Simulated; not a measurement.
# GeCF (quartet): correlated methods under varied settings

What do other methods and options give for GeCF (quartet) at this geometry, and how long do they take?

Computed with an electronic-structure code, Gaussian basis. Level: the settings change from run to run.

33 further runs of the same task are left out: 10 for a known fault of the program, 8 that didn't finish, 15 set aside as unsound or not needed.

**1. What is computed**

The geometry is a PBE0/def2-TZVP stationary point (not a proven minimum). No spin-orbit coupling is included. The filled d shell of Ge may be among the frozen orbitals whatever the setting's name suggests; the logs give the count.

3 atoms, charge 0, spin multiplicity 4.

Atoms are counted from 1 here; the program's logs count them from 0.

Bond lengths: C1–Ge2 1.970 Å, Ge2–F3 1.753 Å. Angles: C1–Ge2–F3 100.8°.

**2. MP2 on UHF/cc-pVDZ**

Input file in.yaml:

```yaml
crystal:
  periodic: [false, false, false]
  atoms:
    - {symbol: C, position_ang: [0.000000, -1.003813, 1.529108]}
    - {symbol: Ge, position_ang: [0.000000, 0.345191, 0.093628]}
    - {symbol: F, position_ang: [0.000000, -0.685225, -1.324681]}
basis:
  gaussian: {orbitals: cc-pVDZ}
magnetization: {spin_polarized: true, initial_magnetization: 3}
correlation: {method: mp2, electrons: valence}
scf: {lower_state_search: light}
output: {forces: true}
```

Started as:

```bash
$ dft run in.yaml --threads 1 --pin off --events-out ev --progress --plain --max-ram 2393MiB
```

The log of the run:

```text
Functional definition: HF
  name "HF"
  cite "Fock, Z. Phys. 61, 126 (1930) doi:10.1007/BF01340294"
  parent pbe
  exchange = exact_x
  correlation = 0
592 factors; integrals over basis functions are off by at most 7.1e-4 eV
mean field evaluation 1: about -60203.6389 eV, gradient 1.8e1 eV
mean field evaluation 2: about -60203.6843 eV, gradient 1.8e1 eV
mean field evaluation 4: about -60205.6847 eV, gradient 3.0e0 eV
mean field evaluation 8: about -60206.1015 eV, gradient 7.4e-1 eV
mean field evaluation 16: about -60206.1366 eV, gradient 4.7e-6 eV
mean field -60206.13656354 eV, -2212.5347095251 hartree, gradient 4.7e-6 eV, S^2 3.760047; 2 other end points of the search recorded, 0 dependent functions left out
11 core orbitals not correlated: weight in the atoms' cores, before any rotation towards them, 1.000 or more for the frozen orbitals, at most 0.000 for the correlated occupied ones
reference -60206.13656354 eV, -2212.5347095251 hartree; 14, 11 occupied and 30, 33 virtual orbitals, 592 factors
second order -9.14274729 eV of doubles, -0.00000000 eV of singles
the calculation of the forces begins
Total energy: -60215.27931083 eV, -2212.8706992908 hartree
Atom 0 at     0.000000    -1.003813     1.529108 Å, force     0.000000    -0.243269     0.230578 eV/Å
Atom 1 at     0.000000     0.345191     0.093628 Å, force    -0.000000     0.519672     0.112844 eV/Å
Atom 2 at     0.000000    -0.685225    -1.324681 Å, force    -0.000000    -0.276403    -0.343422 eV/Å
Dipole moment:     0.000000     0.406690     0.078586 e Å
```

Run time: 1.7 s. Hardware: 1 thread of AMD EPYC 9R14, shared host.

From the report: ⟨S²⟩ of the determinant 3.760 (pure quartet: 3.75).

**3. CCSD(T) on UHF/6-31G**

in.yaml, as its differences from that of step 2:

```diff
@@ -7,6 +7,6 @@
 basis:
-  gaussian: {orbitals: cc-pVDZ}
+  gaussian: {orbitals: 6-31G}
 magnetization: {spin_polarized: true, initial_magnetization: 3}
-correlation: {method: mp2, electrons: valence}
-scf: {lower_state_search: light}
+correlation: {method: ccsd_t, electrons: all}
+scf: {omitted_lower_state_checks: [cluster_reference]}
 output: {forces: true}
```

The command is unchanged.

The log of the run:

```text
Functional definition: HF
  name "HF"
  cite "Fock, Z. Phys. 61, 126 (1930) doi:10.1007/BF01340294"
  parent pbe
  exchange = exact_x
  correlation = 0
these checks for a lower state are left out or cut short: cluster_reference
459 factors; integrals over basis functions are off by at most 5.2e-4 eV
mean field evaluation 1: about -60194.3526 eV, gradient 1.8e1 eV
mean field evaluation 2: about -60194.4061 eV, gradient 1.8e1 eV
mean field evaluation 4: about -60196.4721 eV, gradient 3.2e0 eV
mean field evaluation 8: about -60196.9696 eV, gradient 5.0e-1 eV
mean field evaluation 16: about -60196.9840 eV, gradient 1.0e-6 eV
mean field -60196.98400468 eV, -2212.1983591909 hartree, gradient 1.0e-6 eV, S^2 3.757884; 2 other end points of the search recorded, 0 dependent functions left out
reference -60196.98400468 eV, -2212.1983591909 hartree; 25, 22 occupied and 22, 25 virtual orbitals, 459 factors
second order -11.26071958 eV of doubles, -0.00000000 eV of singles
cycle   1  -10.60969528 eV  change    6.5e-1 eV  update   1.1e-1
cycle   2  -11.00864595 eV  change   -4.0e-1 eV  update   4.4e-2
cycle   3  -11.15195202 eV  change   -1.4e-1 eV  update   2.9e-2
cycle   4  -11.13727144 eV  change    1.5e-2 eV  update   1.5e-2
cycle   5  -11.15513250 eV  change   -1.8e-2 eV  update   9.3e-3
cycle   6  -11.16435465 eV  change   -9.2e-3 eV  update   3.9e-3
cycle   7  -11.16390251 eV  change    4.5e-4 eV  update   1.7e-3
cycle   8  -11.16424676 eV  change   -3.4e-4 eV  update   7.0e-4
cycle   9  -11.16459099 eV  change   -3.4e-4 eV  update   2.8e-4
cycle  10  -11.16445539 eV  change    1.4e-4 eV  update   1.2e-4
cycle  11  -11.16453750 eV  change   -8.2e-5 eV  update   5.3e-5
cycle  12  -11.16452498 eV  change    1.3e-5 eV  update   2.2e-5
cycle  13  -11.16453386 eV  change   -8.9e-6 eV  update   9.9e-6
cycle  14  -11.16453758 eV  change   -3.7e-6 eV  update   5.0e-6
cycle  15  -11.16453720 eV  change    3.8e-7 eV  update   2.2e-6
cycle  16  -11.16453694 eV  change    2.6e-7 eV  update   1.1e-6
cycle  17  -11.16453665 eV  change    2.9e-7 eV  update   5.4e-7
cycle  18  -11.16453629 eV  change    3.6e-7 eV  update   2.3e-7
perturbative correction -0.22106551 eV, -0.0081240076 hartree
the calculation of the forces begins
Total energy: -60208.36960648 eV, -2212.6167723394 hartree
Atom 0 at     0.000000    -1.003813     1.529108 Å, force     0.000000    -0.519208     0.467891 eV/Å
Atom 1 at     0.000000     0.345191     0.093628 Å, force    -0.000000     1.267463     0.451285 eV/Å
Atom 2 at     0.000000    -0.685225    -1.324681 Å, force     0.000000    -0.748255    -0.919176 eV/Å
Dipole moment:    -0.000000     0.418898     0.226414 e Å
Checks for a lower state left out: cluster_reference
```

Run time: 28 s. Hardware: 1 thread of AMD EPYC 9R14, shared host; peak memory 0.34 GiB.

From the report: ⟨S²⟩ of the determinant 3.758 (pure quartet: 3.75); correlation -11.3856 eV; T1 0.018; largest double amplitude 0.09.

**4. HF/cc-pVDZ**

Input file in.yaml:

```yaml
crystal:
  periodic: [false, false, false]
  atoms:
    - {symbol: C, position_ang: [0.000000, -1.003813, 1.529108]}
    - {symbol: Ge, position_ang: [0.000000, 0.345191, 0.093628]}
    - {symbol: F, position_ang: [0.000000, -0.685225, -1.324681]}
basis:
  gaussian: {orbitals: cc-pVDZ}
magnetization: {spin_polarized: true, initial_magnetization: 3}
hamiltonian: {xc: hf}
output: {forces: true, orbitals: {seedname: orbitals}}
```

The command is unchanged.

The log of the run:

```text
Functional definition: HF
  name "HF"
  cite "Fock, Z. Phys. 61, 126 (1930) doi:10.1007/BF01340294"
  parent pbe
  exchange = exact_x
  correlation = 0
592 factors; integrals over basis functions are off by at most 7.1e-4 eV
mean field evaluation 1: about -60203.6389 eV, gradient 1.8e1 eV
mean field evaluation 2: about -60203.6843 eV, gradient 1.8e1 eV
mean field evaluation 4: about -60205.6847 eV, gradient 3.0e0 eV
mean field evaluation 8: about -60206.1015 eV, gradient 7.4e-1 eV
mean field evaluation 16: about -60206.1366 eV, gradient 2.5e-5 eV
mean field evaluation 32: about -60202.0590 eV, gradient 7.7e0 eV
mean field -60206.13656354 eV, -2212.5347095251 hartree, gradient 2.5e-5 eV, S^2 3.760047; 0 other end points of the search recorded, 0 dependent functions left out
the calculation of the forces begins
reference -60206.13656354 eV, -2212.5347095251 hartree; 25, 22 occupied and 30, 33 virtual orbitals, 592 factors
Total energy: -60206.13656354 eV, -2212.5347095251 hartree
Atom 0 at     0.000000    -1.003813     1.529108 Å, force     0.000000    -0.180378    -0.019226 eV/Å
Atom 1 at     0.000000     0.345191     0.093628 Å, force    -0.000000     0.295505    -0.098764 eV/Å
Atom 2 at     0.000000    -0.685225    -1.324681 Å, force    -0.000000    -0.115127     0.117990 eV/Å
Dipole moment:    -0.000000     0.397852     0.202985 e Å
```

Run time: 1.1 s. Hardware: 1 thread of AMD EPYC 9R14, shared host.

From the report: ⟨S²⟩ of the determinant 3.760 (pure quartet: 3.75).

**5. CCSDT on UHF/STO-3G**

in.yaml, as its differences from that of step 4:

```diff
@@ -7,5 +7,5 @@
 basis:
-  gaussian: {orbitals: cc-pVDZ}
+  gaussian: {orbitals: STO-3G}
 magnetization: {spin_polarized: true, initial_magnetization: 3}
-hamiltonian: {xc: hf}
-output: {forces: true, orbitals: {seedname: orbitals}}
+correlation: {method: ccsdt, electrons: valence}
+output: {forces: true}
```

Same command.

The log of the run:

```text
Functional definition: HF
  name "HF"
  cite "Fock, Z. Phys. 61, 126 (1930) doi:10.1007/BF01340294"
  parent pbe
  exchange = exact_x
  correlation = 0
408 factors; integrals over basis functions are off by at most 5.0e-8 eV
mean field evaluation 1: about -59509.3328 eV, gradient 1.1e1 eV
mean field evaluation 2: about -59509.3869 eV, gradient 1.1e1 eV
mean field evaluation 4: about -59511.2571 eV, gradient 2.9e0 eV
mean field evaluation 8: about -59511.9254 eV, gradient 2.3e-1 eV
mean field evaluation 16: about -59509.3319 eV, gradient 1.1e1 eV
mean field evaluation 32: about -59511.9275 eV, gradient 2.8e-6 eV
mean field evaluation 64: about -59508.7872 eV, gradient 2.8e-1 eV
mean field -59511.92748127 eV, -2187.0229963035 hartree, gradient 2.8e-6 eV, S^2 3.756839; 2 other end points of the search recorded, 0 dependent functions left out
11 core orbitals not correlated: weight in the atoms' cores, before any rotation towards them, 1.000 or more for the frozen orbitals, at most 0.000 for the correlated occupied ones
reference -59511.92748127 eV, -2187.0229963035 hartree; 14, 11 occupied and 3, 6 virtual orbitals, 408 factors
second order -1.68140005 eV of doubles, -0.00000000 eV of singles
cycle   1  -1.86322045 eV  change   -1.8e-1 eV  update   1.2e-1
cycle   2  -2.15365249 eV  change   -2.9e-1 eV  update   8.5e-2
cycle   3  -2.43028037 eV  change   -2.8e-1 eV  update   4.8e-2
cycle   4  -2.47872073 eV  change   -4.8e-2 eV  update   2.4e-2
cycle   5  -2.51043908 eV  change   -3.2e-2 eV  update   1.8e-2
cycle   6  -2.52924558 eV  change   -1.9e-2 eV  update   1.1e-2
cycle   7  -2.54461332 eV  change   -1.5e-2 eV  update   6.9e-3
cycle   8  -2.54410283 eV  change    5.1e-4 eV  update   4.6e-3
cycle   9  -2.54480888 eV  change   -7.1e-4 eV  update   2.3e-3
cycle  10  -2.54929927 eV  change   -4.5e-3 eV  update   1.2e-3
cycle  11  -2.54948329 eV  change   -1.8e-4 eV  update   8.3e-4
cycle  12  -2.54952171 eV  change   -3.8e-5 eV  update   3.7e-4
cycle  13  -2.54929142 eV  change    2.3e-4 eV  update   2.4e-4
cycle  14  -2.54889569 eV  change    4.0e-4 eV  update   1.6e-4
cycle  15  -2.54882122 eV  change    7.4e-5 eV  update   6.9e-5
cycle  16  -2.54883991 eV  change   -1.9e-5 eV  update   4.2e-5
cycle  17  -2.54888215 eV  change   -4.2e-5 eV  update   2.2e-5
cycle  18  -2.54889860 eV  change   -1.6e-5 eV  update   1.4e-5
cycle  19  -2.54890415 eV  change   -5.6e-6 eV  update   7.9e-6
cycle  20  -2.54889755 eV  change    6.6e-6 eV  update   5.6e-6
cycle  21  -2.54889546 eV  change    2.1e-6 eV  update   2.8e-6
cycle  22  -2.54889457 eV  change    9.0e-7 eV  update   1.7e-6
cycle  23  -2.54889497 eV  change   -4.1e-7 eV  update   1.2e-6
cycle  24  -2.54889531 eV  change   -3.3e-7 eV  update   7.1e-7
cycle  25  -2.54889540 eV  change   -9.7e-8 eV  update   4.3e-7
cycle  26  -2.54889530 eV  change    1.0e-7 eV  update   2.7e-7
cycle  27  -2.54889493 eV  change    3.7e-7 eV  update   1.4e-7
the calculation of the forces begins
Total energy: -59514.47637620 eV, -2187.1166664646 hartree
Atom 0 at     0.000000    -1.003813     1.529108 Å, force     0.000000     0.853153    -1.394291 eV/Å
Atom 1 at     0.000000     0.345191     0.093628 Å, force     0.000000    -1.475601    -0.099323 eV/Å
Atom 2 at     0.000000    -0.685225    -1.324681 Å, force     0.000000     0.622448     1.493614 eV/Å
Dipole moment:    -0.000000     0.058702    -0.069302 e Å
```

Run time: 10 s. Hardware: 1 thread of AMD EPYC 9R14, shared host.

From the report: ⟨S²⟩ of the determinant 3.757 (pure quartet: 3.75); correlation -2.5489 eV; T1 0.032; largest double amplitude 0.15.

**6. BCCD on UHF/cc-pVDZ**

in.yaml, as its differences from that of step 5:

```diff
@@ -7,5 +7,5 @@
 basis:
-  gaussian: {orbitals: STO-3G}
+  gaussian: {orbitals: cc-pVDZ}
 magnetization: {spin_polarized: true, initial_magnetization: 3}
-correlation: {method: ccsdt, electrons: valence}
-output: {forces: true}
+correlation: {method: bccd, electrons: outside_noble_gas, diis_vectors: 1}
+accuracy: high
```

Launched as before.

The log of the run:

```text
Functional definition: HF
  name "HF"
  cite "Fock, Z. Phys. 61, 126 (1930) doi:10.1007/BF01340294"
  parent pbe
  exchange = exact_x
  correlation = 0
1114 factors; integrals over basis functions are off by at most 4.4e-9 eV
mean field evaluation 1: about -60203.6732 eV, gradient 1.8e1 eV
mean field evaluation 2: about -60203.6860 eV, gradient 1.8e1 eV
mean field evaluation 4: about -60205.6906 eV, gradient 3.1e0 eV
mean field evaluation 8: about -60206.1338 eV, gradient 2.7e-1 eV
mean field evaluation 16: about -60203.6731 eV, gradient 1.8e1 eV
mean field evaluation 32: about -60206.1369 eV, gradient 3.4e-8 eV
mean field evaluation 64: about -60203.0557 eV, gradient 5.3e-3 eV
mean field evaluation 96: about -60203.0753 eV, gradient 2.6e-1 eV
mean field -60206.13692615 eV, -2212.5347228508 hartree, gradient 3.4e-8 eV, S^2 3.760047; 5 other end points of the search recorded, 0 dependent functions left out
determinant -60206.13692615 eV, -2212.5347228508 hartree, with singles and doubles -60215.62097512 eV, -2212.8832552220 hartree
determinant -60203.49570883 eV, -2212.4376599044 hartree, with singles and doubles -60212.66376107 eV, -2212.7745796098 hartree
determinant -60203.05573951 eV, -2212.4214913300 hartree, with singles and doubles -60212.38207518 eV, -2212.7642278445 hartree
determinant -60203.02538535 eV, -2212.4203758353 hartree, with singles and doubles -60212.51175582 eV, -2212.7689935199 hartree
16 core orbitals not correlated: weight in the atoms' cores, before any rotation towards them, 0.959 or more for the frozen orbitals, at most 0.043 for the correlated occupied ones
reference -60206.13692615 eV, -2212.5347228508 hartree; 9, 6 occupied and 30, 33 virtual orbitals, 1114 factors
second order -8.69606132 eV of doubles, -0.00000000 eV of singles
cycle   1  -9.45679339 eV  change    2.7e-2 eV  update   1.9e-2
cycle   2  -9.45847202 eV  change   -1.7e-3 eV  update   7.9e-3
cycle   3  -9.45764725 eV  change    8.2e-4 eV  update   6.0e-3
cycle   4  -9.45468997 eV  change    3.0e-3 eV  update   4.6e-3
cycle   5  -9.45743843 eV  change   -2.7e-3 eV  update   3.5e-3
cycle   6  -9.45474172 eV  change    2.7e-3 eV  update   2.4e-3
cycle   7  -9.45608940 eV  change   -1.3e-3 eV  update   1.9e-3
cycle   8  -9.45539274 eV  change    7.0e-4 eV  update   1.5e-3
cycle   9  -9.45658815 eV  change   -1.2e-3 eV  update   1.2e-3
cycle  10  -9.45536379 eV  change    1.2e-3 eV  update   8.7e-4
cycle  11  -9.45595255 eV  change   -5.9e-4 eV  update   6.9e-4
cycle  12  -9.45569060 eV  change    2.6e-4 eV  update   5.4e-4
cycle  13  -9.45603133 eV  change   -3.4e-4 eV  update   4.5e-4
cycle  14  -9.45557911 eV  change    4.5e-4 eV  update   3.2e-4
cycle  15  -9.45583098 eV  change   -2.5e-4 eV  update   2.5e-4
cycle  16  -9.45572969 eV  change    1.0e-4 eV  update   2.0e-4
cycle  17  -9.45582895 eV  change   -9.9e-5 eV  update   1.6e-4
cycle  18  -9.45566795 eV  change    1.6e-4 eV  update   1.2e-4
cycle  19  -9.45577247 eV  change   -1.0e-4 eV  update   9.0e-5
cycle  20  -9.45572951 eV  change    4.3e-5 eV  update   7.2e-5
cycle  21  -9.45575891 eV  change   -2.9e-5 eV  update   5.9e-5
cycle  22  -9.45570385 eV  change    5.5e-5 eV  update   4.5e-5
cycle  23  -9.45574549 eV  change   -4.2e-5 eV  update   3.3e-5
cycle  24  -9.45572628 eV  change    1.9e-5 eV  update   2.6e-5
cycle  25  -9.45573556 eV  change   -9.3e-6 eV  update   2.1e-5
cycle  26  -9.45571738 eV  change    1.8e-5 eV  update   1.7e-5
cycle  27  -9.45573351 eV  change   -1.6e-5 eV  update   1.2e-5
cycle  28  -9.45572490 eV  change    8.6e-6 eV  update   9.6e-6
cycle  29  -9.45572806 eV  change   -3.2e-6 eV  update   7.7e-6
cycle  30  -9.45572231 eV  change    5.7e-6 eV  update   6.3e-6
cycle  31  -9.45572821 eV  change   -5.9e-6 eV  update   4.6e-6
cycle  32  -9.45572448 eV  change    3.7e-6 eV  update   3.5e-6
cycle  33  -9.45572573 eV  change   -1.2e-6 eV  update   2.8e-6
cycle  34  -9.45572386 eV  change    1.9e-6 eV  update   2.3e-6
cycle  35  -9.45572612 eV  change   -2.3e-6 eV  update   1.7e-6
cycle  36  -9.45572454 eV  change    1.6e-6 eV  update   1.3e-6
cycle  37  -9.45572507 eV  change   -5.3e-7 eV  update   1.1e-6
cycle  38  -9.45572449 eV  change    5.8e-7 eV  update   8.6e-7
cycle  39  -9.45572525 eV  change   -7.7e-7 eV  update   6.6e-7
cycle  40  -9.45572458 eV  change    6.7e-7 eV  update   4.8e-7
cycle  41  -9.45572485 eV  change   -2.7e-7 eV  update   3.9e-7
cycle  42  -9.45572467 eV  change    1.8e-7 eV  update   3.2e-7
cycle  43  -9.45572486 eV  change   -1.8e-7 eV  update   2.6e-7
cycle  44  -9.45572461 eV  change    2.5e-7 eV  update   1.9e-7
cycle  45  -9.45572472 eV  change   -1.1e-7 eV  update   1.5e-7
cycle  46  -9.45572465 eV  change    7.3e-8 eV  update   1.2e-7
cycle  47  -9.45572472 eV  change   -7.0e-8 eV  update   1.0e-7
cycle  48  -9.45572467 eV  change    5.2e-8 eV  update   8.4e-8
cycle  49  -9.45572471 eV  change   -4.4e-8 eV  update   7.1e-8
cycle  50  -9.45572469 eV  change    2.1e-8 eV  update   6.2e-8
cycle  51  -9.45572475 eV  change   -5.7e-8 eV  update   5.1e-8
cycle  52  -9.45572434 eV  change    4.0e-7 eV  update   9.9e-8
cycle  53  -9.45572434 eV  change   2.6e-10 eV  update   4.2e-8
cycle  54  -9.45572430 eV  change    4.6e-8 eV  update   2.6e-8
cycle  55  -9.45572431 eV  change   -1.5e-8 eV  update   1.9e-8
cycle  56  -9.45572430 eV  change    1.5e-8 eV  update   1.4e-8
cycle  57  -9.45572431 eV  change   -7.6e-9 eV  update   1.1e-8
cycle  58  -9.45572430 eV  change    7.9e-9 eV  update   9.2e-9
cycle  59  -9.45572430 eV  change   -5.7e-9 eV  update   7.3e-9
cycle  60  -9.45572430 eV  change    5.7e-9 eV  update   5.8e-9
cycle  61  -9.45572430 eV  change   -3.4e-9 eV  update   4.7e-9
cycle  62  -9.45572430 eV  change    3.0e-9 eV  update   3.8e-9
cycle  63  -9.45572430 eV  change   -2.4e-9 eV  update   3.1e-9
cycle  64  -9.45572430 eV  change    2.4e-9 eV  update   2.5e-9
cycle  65  -9.45572430 eV  change   -1.5e-9 eV  update   2.0e-9
cycle  66  -9.45572430 eV  change    1.3e-9 eV  update   1.6e-9
cycle  67  -9.45572430 eV  change  -9.7e-10 eV  update   1.3e-9
cycle  68  -9.45572430 eV  change    1.0e-9 eV  update   1.1e-9
cycle  69  -9.45572430 eV  change  -6.9e-10 eV  update  8.5e-10
cycle  70  -9.45572430 eV  change   5.5e-10 eV  update  6.9e-10
Total energy: -60215.59265045 eV, -2212.8822143094 hartree
```

Wall time 11 s (1 thread of AMD EPYC 9R14, shared host).

From the report: ⟨S²⟩ of the determinant 3.760 (pure quartet: 3.75); correlation -9.4557 eV; largest double amplitude 0.08.

**7. The runs in one table**

Where basis and cores are those of an earlier UCCSDT(Q)/cc-pVDZ run (-60215.9599 eV), and the state is the same kind, the miss against it is given.

| level | correlated | functions | energy (eV) | from UCCSDT(Q) (meV) | time |
| --- | --- | --- | --- | --- | --- |
| MP2 on UHF/cc-pVDZ | valence | 55 | -60215.2793 |  | 1.7 s |
| CCSD(T) on UHF/6-31G | all | 47 | -60208.3696 |  | 28 s |
| HF/cc-pVDZ |  | 55 | -60206.1366 | 9823.3 | 1.1 s |
| CCSDT on UHF/STO-3G | valence | 28 | -59514.4764 |  | 10 s |
| BCCD on UHF/cc-pVDZ | outside noble gas | 55 | -60215.5927 | 367.2 | 11 s |

**8. Outcome**

| quantity | value |
| --- | --- |
| runs | 5 |
| quickest | HF/cc-pVDZ, 1.1 s |
| slowest | CCSD(T) on UHF/6-31G, 28 s |

What this shows: Total energies in different bases, with other cores or another treatment of relativity can't be set against each other. CCSD(T) on UHF/6-31G took 25 times as long as HF/cc-pVDZ; the jobs differ in more than the method. Hartree-Fock, CASSCF and CASCI lack dynamic correlation by design.
